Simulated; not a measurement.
# PbS (Cmcm): convergence test of the k-point mesh in Python

A script is to give a convergence test of the k-point mesh; the system is PbS (Cmcm).

Program: an electronic-structure code through its Python package. Level of theory: DFT PBEsol, plane waves, PAW. These are calculated values, not measurements.

## (1) Starting point

Symmetry: Cmcm, No. 63, orthorhombic system. The conventional cell has a = 4.160 Å, b = 11.983 Å, c = 4.279 Å, α = 90.00°, β = 90.00°, γ = 90.00°. Pb (site symmetry m2m) has 5 S at 2.69 to 2.99 Å as nearest neighbours. S (site symmetry m2m) is surrounded by 5 Pb at 2.69 to 2.99 Å.

The script holds or builds the structure itself.

## (2) The script

The input, run_kconv.py:

```python
"""k-point test for PbS."""

import csv

import dft as az

FILLING = "fixed"

system = (
    az.Lattice.of((2.07995, -5.9913, 0.0), (2.07995, 5.9913, 0.0), (0.0, 0.0, 4.27932))
    .atom("Pb", (0.86944, 0.13056, 0.75))
    .atom("Pb", (0.13056, 0.86944, 0.25))
    .atom("S", (0.6452, 0.3548, 0.75))
    .atom("S", (0.3548, 0.6452, 0.25))
)

calculation = system.calculation().functional(az.Functional.PBESOL).occupations(FILLING).stress()

rows = []
for value in [(2, 2, 2), (4, 4, 4), (6, 6, 4), (6, 6, 6), (8, 8, 8)]:
    data = calculation.kpoints(mesh=value).run(threads=1, pin="off").report
    rows.append((value, data["free_energy_ev"] / len(data["lattice"]["sites"]), data["n_iterations"], sum(data["stress_gpa"][i][i] for i in range(3)) / 3, data["n_kpoints"]))

with open("kconv.csv", "w", newline="") as handle:
    writer = csv.writer(handle)
    writer.writerow(["mesh", "F/atom (eV)", "iterations", "P (GPa)", "k-points"])
    writer.writerows([round(v, 5) if isinstance(v, float) else v for v in row] for row in rows)

# the last row is the reference
for row in rows[:-1]:
    shift = 1000 * (row[1] - rows[-1][1])
    print(f"{row[0]}: {shift:+.2f} meV/atom" + ("  (within 1 meV)" if abs(shift) < 1 else ""))
```

## (3) The calls as engine input

The package turns the script's settings into the engine's input (first run):

```yaml
crystal:
  lattice:
    - [2.07995, -5.9913, 0.0]
    - [2.07995, 5.9913, 0.0]
    - [0.0, 0.0, 4.27932]
  atoms:
    - { symbol: Pb, position: [0.86944, 0.13056, 0.75] }
    - { symbol: Pb, position: [0.13056, 0.86944, 0.25] }
    - { symbol: S, position: [0.6452, 0.3548, 0.75] }
    - { symbol: S, position: [0.3548, 0.6452, 0.25] }
kpoints:
  mp_grid:
    grid: [2, 2, 2]
hamiltonian:
  xc: pbesol
scf:
  occupations:
    method: fixed
output:
  stress: true
```

## (4) Launch

Command:

```sh
$ python run_kconv.py
```

Output:

```text
DeckWarning: basis.ecutwfc = 420 eV, auto-derived from the records' recommended cutoffs: set by Pb (normal level)
(2, 2, 2): +207.53 meV/atom
(4, 4, 4): -3.95 meV/atom
(6, 6, 4): -2.29 meV/atom
(6, 6, 6): -0.64 meV/atom  (within 1 meV)
```

(Warnings from the package without file and line.)

Wall time 31 s (1 thread of Arm Neoverse V1, shared host); peak memory 0.54 GiB.

kconv.csv, as written:

```csv
mesh,F/atom (eV),iterations,P (GPa),k-points
"(2, 2, 2)",-6320.21302,7,-0.46809,6
"(4, 4, 4)",-6320.42449,6,-1.97639,21
"(6, 6, 4)",-6320.42284,6,-1.90875,39
"(6, 6, 6)",-6320.42119,6,-1.87208,52
"(8, 8, 8)",-6320.42054,6,-1.86385,105
```

## (5) What changed from run to run

The engine's inputs for some of the other runs:

Run 3, against run 1:

```diff
@@ -13 +13 @@
-    grid: [2, 2, 2]
+    grid: [6, 6, 4]
```

Run 4, against run 1:

```diff
@@ -13 +13 @@
-    grid: [2, 2, 2]
+    grid: [6, 6, 6]
```

Run 5, against run 1:

```diff
@@ -13 +13 @@
-    grid: [2, 2, 2]
+    grid: [8, 8, 8]
```

## (6) Run by run

The 5 runs, in the order started:

```
run     k mesh  energy from run 5 (meV/atom)  pressure (GPa)  gap on the mesh (eV)  SCF cycles  CPU time (s)
  1  [2, 2, 2]                        207.53           -0.47                  1.13           7           1.2
  2  [4, 4, 4]                         -3.95           -1.98                  1.22           6           2.9
  3  [6, 6, 4]                         -2.29           -1.91                  1.21           6           5.2
  4  [6, 6, 6]                         -0.64           -1.87                  1.13           6           6.9
  5  [8, 8, 8]                          0.00           -1.86                  1.04           6            14
```

## (7) What came out

| quantity | value |
| --- | --- |
| runs compared | 5 |
| last run but one, from the last | -0.64 meV/atom |
| within 5 meV/atom of the last run from | [4, 4, 4] |

From 6×6×6 on it stays within 1 meV an atom of the value at 8×8×8; the first row (2×2×2) is off by 207.5 meV and the last but one by 0.64 meV. That rests on few rows after larger swings, so the series isn't shown to be converged. It goes up and down, since the sum over k-points isn't variational. The pressure moves from -0.47 to -1.86 GPa. Notes:
- Pressure is positive in compression.
- Spin-orbit coupling, which matters for elements this heavy, is left out.
- This cell is a computed structure, which may not be the phase found in nature.
- Shifts are counted from the finest mesh, which is itself no proven limit.
